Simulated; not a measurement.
**C2H5FSi: one molecule under many settings**

Aim: run C2H5FSi under a spread of inputs, and see what each costs and gives.

Method: the settings change from run to run; program: unnamed code, Gaussian basis.

### 1 The relaxed structure

The geometry comes from an earlier relaxation with PBE0-D4 in a triple-zeta def2 set; it is a stationary point, not always the lowest conformer.

9 atoms, charge 0, spin multiplicity 1.

Atoms are counted from 1 here; the program's logs count them from 0.

Bond lengths: F1–C2 1.336 Å, C2–C3 1.322 Å, C2–H5 1.086 Å, C3–Si4 1.852 Å, C3–H6 1.087 Å, Si4–H7 1.487 Å, Si4–H8 1.487 Å, Si4–H9 1.487 Å. Angles: F1–C2–C3 122.8°, F1–C2–H5 111.4°, C3–C2–H5 125.9°, C2–C3–Si4 121.1°, C2–C3–H6 117.6°, Si4–C3–H6 121.3°, C3–Si4–H7 110.8°, C3–Si4–H8 110.8°, C3–Si4–H9 108.6°, H7–Si4–H8 107.9°, H7–Si4–H9 109.3°, H8–Si4–H9 109.3°.

### 2 wB97X-V/6-31++G**

File in.yaml:

```yaml
crystal:
  periodic: [false, false, false]
  atoms:
    - {symbol: F, position_ang: [-1.259910, 2.360947, 0.506445]}
    - {symbol: C, position_ang: [-0.578298, 1.355015, -0.047994]}
    - {symbol: C, position_ang: [-0.336667, 0.219878, 0.584949]}
    - {symbol: Si, position_ang: [0.614064, -1.145010, -0.228863]}
    - {symbol: H, position_ang: [-0.264164, 1.599597, -1.058088]}
    - {symbol: H, position_ang: [-0.716107, 0.118066, 1.598614]}
    - {symbol: H, position_ang: [1.843722, -1.465586, 0.542810]}
    - {symbol: H, position_ang: [-0.206653, -2.381573, -0.316290]}
    - {symbol: H, position_ang: [0.992513, -0.707635, -1.598485]}
basis:
  gaussian: {orbitals: "6-31++G**"}
hamiltonian: {xc: {name: wB97X-V}}
```

On the command line:

```
dft run in.yaml --threads 2 --pin off --events-out ev --progress --plain --max-ram 4352MiB
```

Log:

```text
Functional definition: wB97X-V
  name "wB97X-V"
  cite "Mardirossian & Head-Gordon, Phys. Chem. Chem. Phys. 16, 9904 (2014) doi:10.1039/C3CP54374A"
  cite "Becke, J. Chem. Phys. 107, 8554 (1997) doi:10.1063/1.475007"
  cite "Vydrov & Van Voorhis, J. Chem. Phys. 133, 244103 (2010) doi:10.1063/1.3521275"
  parameter omega = 0.3/bohr
  parameter cx = 0.167
  parameter cx1 = 0.603
  parameter cx2 = 1.194
  parameter css0 = 0.556
  parameter css1 = -0.257
  parameter cos0 = 1.219
  parameter cos1 = -1.850
  parameter b = 6.0
  parameter c = 0.01
  exchange = spin_sum(e_x_unif_sr(omega)*poly(b97_u_x, 1 - cx, cx1, cx2)) + cx*exact_x_sr(omega) + exact_x_lr(omega)
  correlation = spin_sum(e_c_pw_same_spin*poly(b97_u_same, css0, css1))
      + integral(e_c_pw_opposite_spin*poly(b97_u_opposite, cos0, cos1)) + vv10(b, c)
1081 factors; their error is unknown
280 factors; integrals over basis functions are off by at most 2.2e-5 eV
mean field evaluation 1: about -12743.1591 eV, gradient 3.6e1 eV
mean field evaluation 2: about -12744.6028 eV, gradient 2.6e1 eV
mean field evaluation 4: about -12746.1206 eV, gradient 1.7e0 eV
mean field evaluation 8: about -12746.1325 eV, gradient 1.3e-1 eV
mean field evaluation 16: about -12746.1389 eV, gradient 4.8e-5 eV
mean field -12746.13891622 eV, -468.4119655279 hartree, gradient 4.8e-5 eV, S^2 0.000000; 0 other end points of the search recorded, 0 dependent functions left out
reference -12746.13891212 eV, -468.4119653771 hartree; 20, 20 occupied and 90, 90 virtual orbitals, 1081 factors
Total energy: -12746.13891212 eV, -468.4119653771 hartree
```

It took 6.5 s on 2 threads of Arm Neoverse V1, shared host.

### 3 r2SCAN0/ANO-RCC-VTZP

This run has charge +1, multiplicity 2, atoms shaken by 0.15 Å, high accuracy.

File in.yaml:

```yaml
crystal:
  periodic: [false, false, false]
  atoms:
    - {symbol: F, position_ang: [-1.060007, 2.702494, 0.408314]}
    - {symbol: C, position_ang: [-0.371815, 1.498423, -0.014410]}
    - {symbol: C, position_ang: [-0.661718, 0.300844, 0.701159]}
    - {symbol: Si, position_ang: [0.687612, -1.210161, -0.427025]}
    - {symbol: H, position_ang: [-0.398415, 1.636460, -1.332591]}
    - {symbol: H, position_ang: [-0.840156, 0.196990, 1.742846]}
    - {symbol: H, position_ang: [1.845112, -1.607911, 0.783752]}
    - {symbol: H, position_ang: [-0.105225, -2.496221, -0.263015]}
    - {symbol: H, position_ang: [0.990682, -1.037731, -1.403330]}
basis:
  gaussian: {orbitals: ANO-RCC-VTZP}
total_charge: 1
magnetization: {spin_polarized: true, initial_magnetization: 1}
hamiltonian: {xc: {name: r2SCAN0}}
accuracy: high
```

The command is unchanged.

Log, cut to the lines that bear on the results:

```text
Functional definition: r2SCAN0
  name "r2SCAN0"
  cite "Bursch, Neugebauer, Ehlert & Grimme, J. Chem. Phys. 156, 134105 (2022) doi:10.1063/5.0086040"
  cite "Furness, Kaplan, Ning, Perdew & Sun, J. Phys. Chem. Lett. 11, 8208 (2020) doi:10.1021/acs.jpclett.0c02405"
  cite "Furness, Kaplan, Ning, Perdew & Sun, J. Phys. Chem. Lett. 11, 9248 (2020) doi:10.1021/acs.jpclett.0c03077"
  parent r2scan
[...]
3735 factors; integrals over basis functions are off by at most 3.2e-9 eV
[...]
mean field -12750.34223172 eV, -468.5664345232 hartree, gradient 7.8e-8 eV, S^2 0.763597; 2 other end points of the search recorded, 0 dependent functions left out
reference -12750.34223527 eV, -468.5664346539 hartree; 20, 19 occupied and 174, 175 virtual orbitals, 3735 factors
Total energy: -12750.34223527 eV, -468.5664346539 hartree
Relativity: scalar
```

Run time: 2.4 min. Hardware: 2 threads of Arm Neoverse V1, shared host; peak memory 1.6 GiB.

⟨S²⟩ 0.764.

### 4 wB97/cc-pVDZ

Options: atoms shaken by 0.15 Å, high accuracy.

File in.yaml:

```yaml
crystal:
  periodic: [false, false, false]
  atoms:
    - {symbol: F, position_ang: [-1.020812, 2.344382, 0.595122]}
    - {symbol: C, position_ang: [-0.661527, 1.455562, -0.351519]}
    - {symbol: C, position_ang: [-0.293671, -0.088393, 0.571541]}
    - {symbol: Si, position_ang: [0.425702, -1.101571, -0.307709]}
    - {symbol: H, position_ang: [-0.582486, 1.813008, -1.048386]}
    - {symbol: H, position_ang: [-0.537488, 0.216355, 1.659211]}
    - {symbol: H, position_ang: [1.741159, -1.501683, 0.717066]}
    - {symbol: H, position_ang: [-0.276139, -2.309919, -0.443007]}
    - {symbol: H, position_ang: [1.139580, -0.637749, -1.762492]}
basis:
  gaussian: {orbitals: cc-pVDZ}
hamiltonian: {xc: {name: wB97}}
accuracy: high
output: {forces: true}
```

Launched as before.

Log, cut to the lines that bear on the results:

```text
Functional definition: wB97
  name "wB97"
  cite "Chai & Head-Gordon, J. Chem. Phys. 128, 084106 (2008) doi:10.1063/1.2834918"
  cite "Becke, J. Chem. Phys. 107, 8554 (1997) doi:10.1063/1.475007"
[...]
  # The coefficients of nought are those of the uniform gas.
[...]
      + integral(e_c_pw_opposite_spin*poly(b97_u_opposite, 1, cos1, cos2, cos3, cos4))
1995 factors; integrals over basis functions are off by at most 3.7e-9 eV
521 factors; integrals over basis functions are off by at most 2.0e-9 eV
[...]
mean field -12737.85749844 eV, -468.1076290378 hartree, gradient 5.7e-8 eV, S^2 0.000000; 0 other end points of the search recorded, 0 dependent functions left out
[...]
reference -12737.85749754 eV, -468.1076290046 hartree; 20, 20 occupied and 65, 65 virtual orbitals, 1995 factors
Total energy: -12737.85749754 eV, -468.1076290046 hartree
Atom 0 at    -1.020812     2.344382     0.595122 Å, force    -0.089039     0.034464    -1.037819 eV/Å
Atom 1 at    -0.661527     1.455562    -0.351519 Å, force    -1.777003   -18.658003    32.365774 eV/Å
Atom 2 at    -0.293671    -0.088393     0.571541 Å, force    -8.772072    17.750353     4.412924 eV/Å
Atom 3 at     0.425702    -1.101571    -0.307709 Å, force    10.636878    -8.446719    -7.373162 eV/Å
Atom 4 at    -0.582486     1.813008    -1.048386 Å, force     3.169533    12.266631   -26.141348 eV/Å
Atom 5 at    -0.537488     0.216355     1.659211 Å, force     0.418128    -0.726622    -1.969579 eV/Å
Atom 6 at     1.741159    -1.501683     0.717066 Å, force    -1.443857     0.228230    -1.513500 eV/Å
Atom 7 at    -0.276139    -2.309919    -0.443007 Å, force    -0.897144    -1.965602    -0.647501 eV/Å
Atom 8 at     1.139580    -0.637749    -1.762492 Å, force    -1.245424    -0.482733     1.904211 eV/Å
Dipole moment:    -0.264908     0.401961    -0.162344 e Å
```

It took 16 s on 2 threads of Arm Neoverse V1, shared host; peak memory 0.43 GiB.

Largest force 37.401 eV/Å, dipole 2.44 D.

### 5 RPA/cc-pVDZ

This run has correlated electrons set to all, the search for lower states set to light.

File in.yaml:

```yaml
crystal:
  periodic: [false, false, false]
  atoms:
    - {symbol: F, position_ang: [-1.259910, 2.360947, 0.506445]}
    - {symbol: C, position_ang: [-0.578298, 1.355015, -0.047994]}
    - {symbol: C, position_ang: [-0.336667, 0.219878, 0.584949]}
    - {symbol: Si, position_ang: [0.614064, -1.145010, -0.228863]}
    - {symbol: H, position_ang: [-0.264164, 1.599597, -1.058088]}
    - {symbol: H, position_ang: [-0.716107, 0.118066, 1.598614]}
    - {symbol: H, position_ang: [1.843722, -1.465586, 0.542810]}
    - {symbol: H, position_ang: [-0.206653, -2.381573, -0.316290]}
    - {symbol: H, position_ang: [0.992513, -0.707635, -1.598485]}
basis:
  gaussian: {orbitals: cc-pVDZ}
hamiltonian: {xc: {name: HF}}
correlation: {method: rpa, electrons: all}
scf: {lower_state_search: light}
```

Same command.

Log:

```text
Functional definition: HF
  name "HF"
  cite "Fock, Z. Phys. 61, 126 (1930) doi:10.1007/BF01340294"
  parent pbe
  exchange = exact_x
  correlation = 0
789 factors; integrals over basis functions are off by at most 1.2e-3 eV
mean field evaluation 1: about -12705.3104 eV, gradient 2.6e1 eV
mean field evaluation 2: about -12705.4535 eV, gradient 2.6e1 eV
mean field evaluation 4: about -12707.4783 eV, gradient 3.2e0 eV
mean field evaluation 8: about -12707.5198 eV, gradient 1.9e-1 eV
mean field -12707.52011038 eV, -466.9927505900 hartree, gradient 1.1e-6 eV, S^2 0.000000; 0 other end points of the search recorded, 0 dependent functions left out
reference -12707.52011038 eV, -466.9927505900 hartree; 20, 20 occupied and 65, 65 virtual orbitals, 789 factors
Total energy: -12725.59242840 eV, -467.6568960275 hartree
```

Run time: 0.85 s. Hardware: 2 threads of Arm Neoverse V1, shared host.

### 6 wB97X/def2-TZVPD

This run has atoms shaken by 0.08 Å, the search for lower states set to full.

File in.yaml:

```yaml
crystal:
  periodic: [false, false, false]
  atoms:
    - {symbol: F, position_ang: [-1.219811, 2.421947, 0.658558]}
    - {symbol: C, position_ang: [-0.618889, 1.467772, 0.001491]}
    - {symbol: C, position_ang: [-0.419852, 0.229457, 0.498560]}
    - {symbol: Si, position_ang: [0.534337, -1.174708, -0.187655]}
    - {symbol: H, position_ang: [-0.310729, 1.459786, -1.059038]}
    - {symbol: H, position_ang: [-0.592158, 0.128388, 1.516882]}
    - {symbol: H, position_ang: [1.729324, -1.434323, 0.527533]}
    - {symbol: H, position_ang: [-0.117644, -2.431513, -0.303352]}
    - {symbol: H, position_ang: [0.929787, -0.740960, -1.634320]}
basis:
  gaussian: {orbitals: def2-TZVPD}
hamiltonian: {xc: {name: wB97X}}
scf: {lower_state_search: full}
output: {forces: true}
```

Launched as before.

Log, cut to the lines that bear on the results:

```text
Functional definition: wB97X
  name "wB97X"
  cite "Chai & Head-Gordon, J. Chem. Phys. 128, 084106 (2008) doi:10.1063/1.2834918"
  cite "Becke, J. Chem. Phys. 107, 8554 (1997) doi:10.1063/1.475007"
[...]
  # The coefficients of nought are those of the uniform gas.
[...]
      + exact_x_lr(omega)
[...]
      + integral(e_c_pw_opposite_spin*poly(b97_u_opposite, 1, cos1, cos2, cos3, cos4))
1084 factors; their error is unknown
396 factors; integrals over basis functions are off by at most 2.0e-5 eV
[...]
mean field -12749.39013080 eV, -468.5314454599 hartree, gradient 3.8e-5 eV, S^2 0.000000; 0 other end points of the search recorded, 0 dependent functions left out
[...]
reference -12749.39008667 eV, -468.5314438381 hartree; 20, 20 occupied and 182, 182 virtual orbitals, 1084 factors
Total energy: -12749.39008667 eV, -468.5314438381 hartree
Atom 0 at    -1.219811     2.421947     0.658558 Å, force    -0.018863     0.872647    -0.192956 eV/Å
Atom 1 at    -0.618889     1.467772     0.001491 Å, force     0.974659    -4.329915    -1.085231 eV/Å
Atom 2 at    -0.419852     0.229457     0.498560 Å, force     0.270380     1.658151    -0.314426 eV/Å
Atom 3 at     0.534337    -1.174708    -0.187655 Å, force     0.227300     1.568024    -2.681109 eV/Å
Atom 4 at    -0.310729     1.459786    -1.059038 Å, force    -0.599357     1.877393     0.283001 eV/Å
Atom 5 at    -0.592158     0.128388     1.516882 Å, force    -0.849502    -0.226069     2.120334 eV/Å
Atom 6 at     1.729324    -1.434323     0.527533 Å, force     1.122118    -0.064834     0.863653 eV/Å
Atom 7 at    -0.117644    -2.431513    -0.303352 Å, force    -0.913292    -0.983523     0.045175 eV/Å
Atom 8 at     0.929787    -0.740960    -1.634320 Å, force    -0.213442    -0.371875     0.961560 eV/Å
Dipole moment:     0.028818    -0.054791     0.011143 e Å
```

It took 13 s on 2 threads of Arm Neoverse V1, shared host; peak memory 0.57 GiB.

Largest force 4.569 eV/Å, dipole 0.30 D.

(Part 1 of 2 ends here.)
